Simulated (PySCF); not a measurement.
**BeCd: the SCF solver's settings**

Aim: find out which solver settings change the answer for BeCd.

The runs use PySCF 2.14.0; each script names its method and basis.

2 further runs of the same task are left out: 1 for a known fault of the program, 1 that didn't finish.

### 1 The starting structure

BeCd: 2 atoms, charge 0, spin multiplicity 1.

No contacts short enough for the rule that draws bonds.

### 2 Base script

The input, input.py:

```python
from pyscf import gto, scf, mp

mol = gto.M(
    atom='Be 0 0 0; Cd 0 0 2.478',
    basis='def2-svp',
    ecp={'Cd': 'def2-svp'},
    charge=0,
    spin=0,
    symmetry=True,
    verbose=4,
)
mf = scf.UHF(mol)
mf.kernel()
mp.MP2(mf).kernel()
mf.dip_moment()
print('orbital energies (hartree):', [e[max(0, n-3):n+3].round(4) for e, n in zip(mf.mo_energy, mol.nelec)])
```

Started as:

```
> OMP_NUM_THREADS=1 python input.py
```

The log of this run is left out.

Base result: E(SCF) = -181.374567 Eh, 14 cycles, E(MP2) − E(SCF) = -0.40047 Eh, μ = 0.52 D (of the SCF density).

The bond length is a typed value, not an optimised one.

### 3 Initial guess mod_huckel

Run 1 changes initial guess: minao → mod_huckel.

Changes to input.py since step 2:

```diff
@@ -12,2 +12,3 @@
 mf = scf.UHF(mol)
+mf.init_guess = 'mod_huckel'
 mf.kernel()
```

Started as:

```
> OMP_NUM_THREADS=1 python input.py
```

Log:

```text
[lines on the frontier levels of each cycle are left out]
PySCF version 2.14.0

[INPUT] verbose = 4
[INPUT] num. atoms = 2
[INPUT] num. electrons = 24
[INPUT] charge = 0
[INPUT] spin (= nelec alpha-beta = 2S) = 0
[INPUT] symmetry True subgroup None
[INPUT] Mole.unit = angstrom
[INPUT] Symbol           X                Y                Z      unit          X                Y                Z       unit  Magmom
[INPUT]  1 Be     0.000000000000   0.000000000000   0.000000000000 AA    0.000000000000   0.000000000000   0.000000000000 Bohr   0.0
[INPUT]  2 Cd     0.000000000000   0.000000000000   2.478000000000 AA    0.000000000000   0.000000000000   4.682741336672 Bohr   0.0

nuclear repulsion = 17.0840100377724
point group symmetry = Coov
symmetry origin: [0.         0.         4.32253046]
symmetry axis x: [1. 0. 0.]
symmetry axis y: [0. 1. 0.]
symmetry axis z: [0. 0. 1.]
num. orbitals of irrep A1 = 16
num. orbitals of irrep E1x = 8
num. orbitals of irrep E1y = 8
num. orbitals of irrep E2x = 3
num. orbitals of irrep E2y = 3
num. orbitals of irrep E3x = 1
num. orbitals of irrep E3y = 1
number of shells = 16
number of NR pGTOs = 76
number of NR cGTOs = 40
basis = def2-svp
ecp = {'Cd': 'def2-svp'}

******** <class 'pyscf.scf.uhf_symm.SymAdaptedUHF'> ********
method = SymAdaptedUHF
initial guess = mod_huckel
damping factor = 0
level_shift factor = 0
DIIS = <class 'pyscf.scf.diis.CDIIS'>
diis_start_cycle = 1
diis_space = 8
diis_damp = 0
SCF conv_tol = 1e-09
SCF conv_tol_grad = None
SCF max_cycles = 50
direct_scf = True
direct_scf_tol = 1e-13
number electrons alpha = 12  beta = 12
Freeze 0 electrons in irreps []
    24 free electrons in irreps A1 E1x E1y E2x E2y E3x E3y
Set gradient conv threshold to 3.16228e-05
Initial guess from on-the-fly Huckel, doi:10.1021/acs.jctc.8b01089,
employing the updated GWH rule from doi:10.1021/ja00480a005.
Spherically averaged atomic HF for {'Cd', 'Be'}

******** <class 'pyscf.scf.atom_hf.AtomSphAverageRHF'> ********
method = AtomSphAverageRHF
initial guess = minao
damping factor = 0
level_shift factor = 0
DIIS = <class 'pyscf.scf.diis.CDIIS'>
diis_start_cycle = 1
diis_space = 8
diis_damp = 0
SCF conv_tol = 1e-09
SCF conv_tol_grad = None
SCF max_cycles = 50
direct_scf = True
direct_scf_tol = 1e-13
atom = Be
Set gradient conv threshold to 3.16228e-05
Initial guess from minao.
init E= -14.5491023025163
cycle= 1 E= -14.553490738585  delta_E= -0.00439  |g|=    0  |ddm|= 0.294
cycle= 2 E= -14.553709395306  delta_E= -0.000219  |g|=    0  |ddm|= 0.0795
cycle= 3 E= -14.5537268704627  delta_E= -1.75e-05  |g|=    0  |ddm|= 0.0294
cycle= 4 E= -14.5537268706616  delta_E= -1.99e-10  |g|=    0  |ddm|= 0.000105
Extra cycle  E= -14.5537268706622  delta_E= -6.18e-13  |g|=    0  |ddm|= 4.18e-06
Atomic HF for atom  Be  converged. SCF energy = -14.5537268706622

******** <class 'pyscf.scf.atom_hf.AtomSphAverageRHF'> ********
method = AtomSphAverageRHF
initial guess = minao
damping factor = 0
level_shift factor = 0
DIIS = <class 'pyscf.scf.diis.CDIIS'>
diis_start_cycle = 1
diis_space = 8
diis_damp = 0
SCF conv_tol = 1e-09
SCF conv_tol_grad = None
SCF max_cycles = 50
direct_scf = True
direct_scf_tol = 1e-13
atom = Cd
Set gradient conv threshold to 3.16228e-05
Initial guess from minao.
init E= -152.216010506294
cycle= 1 E= -166.485395830395  delta_E= -14.3  |g|=    0  |ddm|= 2.86
cycle= 2 E= -166.762839319314  delta_E= -0.277  |g|=    0  |ddm|= 2.97
cycle= 3 E= -166.845770497073  delta_E= -0.0829  |g|=    0  |ddm|= 0.618
cycle= 4 E= -166.846535333775  delta_E= -0.000765  |g|=    0  |ddm|= 0.18
cycle= 5 E= -166.84660859575  delta_E= -7.33e-05  |g|=    0  |ddm|= 0.0696
cycle= 6 E= -166.84660883795  delta_E= -2.42e-07  |g|=    0  |ddm|= 0.00423
cycle= 7 E= -166.846608838075  delta_E= -1.24e-10  |g|=    0  |ddm|= 3.85e-05
Extra cycle  E= -166.846608838075  delta_E= -1.99e-13  |g|=    0  |ddm|= 8.95e-07
Atomic HF for atom  Cd  converged. SCF energy = -166.846608838075

init E= -181.689080543837
cycle= 1 E= -181.364220504504  delta_E= 0.325  |g|= 0.0859  |ddm|= 0.811
cycle= 2 E= -181.37298312865  delta_E= -0.00876  |g|= 0.0526  |ddm|= 0.255
cycle= 3 E= -181.374114470419  delta_E= -0.00113  |g|= 0.0123  |ddm|= 0.0573
cycle= 4 E= -181.374498058133  delta_E= -0.000384  |g|= 0.00393  |ddm|= 0.0581
cycle= 5 E= -181.374556749352  delta_E= -5.87e-05  |g|= 0.00146  |ddm|= 0.0277
cycle= 6 E= -181.374569160823  delta_E= -1.24e-05  |g|= 0.00093  |ddm|= 0.0125
cycle= 7 E= -181.374578020562  delta_E= -8.86e-06  |g|= 0.000872  |ddm|= 0.0113
cycle= 8 E= -181.374579405211  delta_E= -1.38e-06  |g|= 0.000897  |ddm|= 0.00133
cycle= 9 E= -181.374571858385  delta_E= 7.55e-06  |g|= 0.000631  |ddm|= 0.00808
cycle= 10 E= -181.374567372702  delta_E= 4.49e-06  |g|= 0.000142  |ddm|= 0.0139
cycle= 11 E= -181.374567387616  delta_E= -1.49e-08  |g|= 3.32e-05  |ddm|= 0.00188
cycle= 12 E= -181.37456738977  delta_E= -2.15e-09  |g|= 7.27e-06  |ddm|= 0.000309
cycle= 13 E= -181.374567389863  delta_E= -9.31e-11  |g|= 1.88e-06  |ddm|= 5.01e-05
Extra cycle  E= -181.374567389872  delta_E= -9.18e-12  |g|= 9.66e-07  |ddm|= 1.29e-05
converged SCF energy = -181.374567389872  <S^2> = 3.9804604e-11  2S+1 = 1

******** <class 'pyscf.mp.ump2.UMP2'> ********
nocc = (np.int64(12), np.int64(12)), nmo = (40, 40)
E(UMP2) = -181.775033893158  E_corr = -0.400466503285436
E(SCS-UMP2) = -181.737869657303  E_corr = -0.363302267431147
E_corr(same-spin) = -0.135297157513127
E_corr(oppo-spin) = -0.26516934577231
Dipole moment(X, Y, Z, Debye):  0.00000,  0.00000,  0.52144
orbital energies (hartree): [array([-0.7391, -0.3855, -0.2263,  0.0219,  0.0219,  0.0261]), array([-0.7391, -0.3855, -0.2263,  0.0219,  0.0219,  0.0261])]
```

Run time: 1.7 s. Hardware: 1 thread of Arm Neoverse N1, shared host.

Outcome: E(SCF) = -181.374567 Eh (no change), 13 cycles, E(MP2) − E(SCF) = -0.40047 Eh, μ = 0.52 D (of the SCF density).

### 4 Cycle limit 200

Run 2 changes cycle limit: 50 → 200.

Changes to input.py since step 2:

```diff
@@ -12,2 +12,3 @@
 mf = scf.UHF(mol)
+mf.max_cycle = 200
 mf.kernel()
```

Started as:

```
> OMP_NUM_THREADS=1 python input.py
```

Log (excerpt; [...] marks lines left out):

```text
[lines on the frontier levels of each cycle are left out]
[... 43 set-up lines left out, the same as in an earlier log ...]
SCF max_cycles = 200
[... 6 set-up lines left out, the same as in an earlier log ...]
init E= -166.918471187232
cycle= 1 E= -180.851456256203  delta_E= -13.9  |g|= 1.02  |ddm|= 2.33
cycle= 2 E= -181.16655469275  delta_E= -0.315  |g|= 0.725  |ddm|= 2.64
cycle= 3 E= -181.372595323392  delta_E= -0.206  |g|= 0.0389  |ddm|= 0.755
cycle= 4 E= -181.374389201191  delta_E= -0.00179  |g|= 0.015  |ddm|= 0.25
cycle= 5 E= -181.374538628465  delta_E= -0.000149  |g|= 0.00384  |ddm|= 0.0654
cycle= 6 E= -181.37456677342  delta_E= -2.81e-05  |g|= 0.0008  |ddm|= 0.0464
cycle= 7 E= -181.374568525099  delta_E= -1.75e-06  |g|= 0.000303  |ddm|= 0.00793
cycle= 8 E= -181.374569245066  delta_E= -7.2e-07  |g|= 0.000324  |ddm|= 0.00227
cycle= 9 E= -181.374567868201  delta_E= 1.38e-06  |g|= 0.000179  |ddm|= 0.00417
cycle= 10 E= -181.374567382861  delta_E= 4.85e-07  |g|= 4.62e-05  |ddm|= 0.00396
cycle= 11 E= -181.374567385661  delta_E= -2.8e-09  |g|= 2.41e-05  |ddm|= 0.000528
cycle= 12 E= -181.374567388718  delta_E= -3.06e-09  |g|= 1.28e-05  |ddm|= 0.000266
cycle= 13 E= -181.374567389755  delta_E= -1.04e-09  |g|= 4.57e-06  |ddm|= 0.000195
cycle= 14 E= -181.374567389874  delta_E= -1.18e-10  |g|= 7.99e-07  |ddm|= 7.7e-05
Extra cycle  E= -181.374567389875  delta_E= -1.56e-12  |g|= 4.1e-07  |ddm|= 4.05e-06
converged SCF energy = -181.374567389875  <S^2> = 8.2529539e-12  2S+1 = 1

******** <class 'pyscf.mp.ump2.UMP2'> ********
nocc = (np.int64(12), np.int64(12)), nmo = (40, 40)
E(UMP2) = -181.775033882413  E_corr = -0.400466492538323
E(SCS-UMP2) = -181.737869648708  E_corr = -0.363302258833217
E_corr(same-spin) = -0.135297152553197
E_corr(oppo-spin) = -0.265169339985127
Dipole moment(X, Y, Z, Debye):  0.00000,  0.00000,  0.52143
orbital energies (hartree): [array([-0.7391, -0.3855, -0.2263,  0.0219,  0.0219,  0.0261]), array([-0.7391, -0.3855, -0.2263,  0.0219,  0.0219,  0.0261])]
```

Run time: 1.7 s. Hardware: 1 thread of Arm Neoverse N1, shared host.

This run: E(SCF) = -181.374567 Eh (no change), 14 cycles, E(MP2) − E(SCF) = -0.40047 Eh, μ = 0.52 D (of the SCF density).

### 5 Level shift 0.3 hartree

Run 3 changes level shift: none → 0.3 hartree.

Changes to input.py since step 2:

```diff
@@ -12,2 +12,3 @@
 mf = scf.UHF(mol)
+mf.level_shift = 0.3
 mf.kernel()
```

Started as:

```
> OMP_NUM_THREADS=1 python input.py
```

Log:

```text
[lines on the frontier levels of each cycle are left out]
[... 36 set-up lines left out, the same as in an earlier log ...]
level_shift factor = 0.3
[... 13 set-up lines left out, the same as in an earlier log ...]
init E= -166.918471187232
cycle= 1 E= -181.049929466243  delta_E= -14.1  |g|= 0.928  |ddm|= 1.95
cycle= 2 E= -181.345198871825  delta_E= -0.295  |g|= 0.251  |ddm|= 1.62
cycle= 3 E= -181.369078752803  delta_E= -0.0239  |g|= 0.0457  |ddm|= 0.384
cycle= 4 E= -181.372424019984  delta_E= -0.00335  |g|= 0.0238  |ddm|= 0.193
cycle= 5 E= -181.373951505067  delta_E= -0.00153  |g|= 0.0115  |ddm|= 0.148
cycle= 6 E= -181.374332192539  delta_E= -0.000381  |g|= 0.00679  |ddm|= 0.0575
cycle= 7 E= -181.374490892425  delta_E= -0.000159  |g|= 0.00409  |ddm|= 0.0353
cycle= 8 E= -181.374542219647  delta_E= -5.13e-05  |g|= 0.00233  |ddm|= 0.0189
cycle= 9 E= -181.374560843958  delta_E= -1.86e-05  |g|= 0.00144  |ddm|= 0.0124
cycle= 10 E= -181.374567282683  delta_E= -6.44e-06  |g|= 0.000872  |ddm|= 0.00691
cycle= 11 E= -181.374570212865  delta_E= -2.93e-06  |g|= 0.000625  |ddm|= 0.00419
cycle= 12 E= -181.374571128922  delta_E= -9.16e-07  |g|= 0.000513  |ddm|= 0.00194
cycle= 13 E= -181.374570892633  delta_E= 2.36e-07  |g|= 0.000469  |ddm|= 0.00127
cycle= 14 E= -181.374570453815  delta_E= 4.39e-07  |g|= 0.000444  |ddm|= 0.00109
cycle= 15 E= -181.374569455462  delta_E= 9.98e-07  |g|= 0.000396  |ddm|= 0.00204
cycle= 16 E= -181.374568365158  delta_E= 1.09e-06  |g|= 0.000323  |ddm|= 0.00275
cycle= 17 E= -181.374567811089  delta_E= 5.54e-07  |g|= 0.000257  |ddm|= 0.002
cycle= 18 E= -181.374567529515  delta_E= 2.82e-07  |g|= 0.000197  |ddm|= 0.00154
cycle= 19 E= -181.374567427827  delta_E= 1.02e-07  |g|= 0.000142  |ddm|= 0.0012
cycle= 20 E= -181.374567388943  delta_E= 3.89e-08  |g|= 9.65e-05  |ddm|= 0.00112
cycle= 21 E= -181.374567381389  delta_E= 7.55e-09  |g|= 6.42e-05  |ddm|= 0.000867
cycle= 22 E= -181.374567385333  delta_E= -3.94e-09  |g|= 4.01e-05  |ddm|= 0.000599
cycle= 23 E= -181.374567388439  delta_E= -3.11e-09  |g|= 2.17e-05  |ddm|= 0.000401
cycle= 24 E= -181.374567389385  delta_E= -9.45e-10  |g|= 1.12e-05  |ddm|= 0.000183
Extra cycle  E= -181.374567389745  delta_E= -3.61e-10  |g|= 5.74e-06  |ddm|= 0.000106
converged SCF energy = -181.374567389745  <S^2> = 2.8577585e-09  2S+1 = 1

******** <class 'pyscf.mp.ump2.UMP2'> ********
nocc = (np.int64(12), np.int64(12)), nmo = (40, 40)
E(UMP2) = -181.775033728541  E_corr = -0.400466338795528
E(SCS-UMP2) = -181.737869509464  E_corr = -0.363302119718378
E_corr(same-spin) = -0.13529710019568
E_corr(oppo-spin) = -0.265169238599849
Dipole moment(X, Y, Z, Debye):  0.00000,  0.00000,  0.52126
orbital energies (hartree): [array([-0.7391, -0.3855, -0.2263,  0.0219,  0.0219,  0.0261]), array([-0.7391, -0.3855, -0.2263,  0.0219,  0.0219,  0.0261])]
```

Wall time 1.8 s (1 thread of Arm Neoverse N1, shared host).

Outcome: E(SCF) = -181.374567 Eh (no change), 24 cycles, E(MP2) − E(SCF) = -0.40047 Eh, μ = 0.52 D (of the SCF density).

### 6 All runs together

```
                     run  E(SCF) (hartree)  from base (eV)  cycles  gap (eV)  SCF dipole (D)               after the SCF
                    base       -181.374567               0      14      6.75            0.52  MP2 correlation -10.897 eV
initial guess mod_huckel       -181.374567          0.0000      13      6.75            0.52  MP2 correlation -10.897 eV
         cycle limit 200       -181.374567          0.0000      14      6.75            0.52  MP2 correlation -10.897 eV
 level shift 0.3 hartree       -181.374567          0.0000      24      6.75            0.52  MP2 correlation -10.897 eV
```

Wall time on 1 thread of Arm Neoverse N1, shared host, start-up included: base 1.8 s; initial guess mod_huckel 1.7 s; cycle limit 200 1.7 s; level shift 0.3 hartree 1.8 s.

Distance from each run's final energy (log10 hartree) by cycle:

```
                     run  cycle 1  cycle 2  cycle 3  cycle 5  cycle 8  cycle 12
                    base     -0.3     -0.7     -2.7     -4.5     -5.7      -8.9
initial guess mod_huckel     -2.0     -2.8     -3.3     -5.0     -4.9     -10.0
         cycle limit 200     -0.3     -0.7     -2.7     -4.5     -5.7      -8.9
 level shift 0.3 hartree     -0.5     -1.5     -2.3     -3.2     -4.6      -5.4
```

What this shows: With initial guess mod_huckel or cycle limit 200 or level shift 0.3 hartree the SCF ends at the base energy. The base needs 14 cycles and the run with level shift 0.3 hartree needs 24.
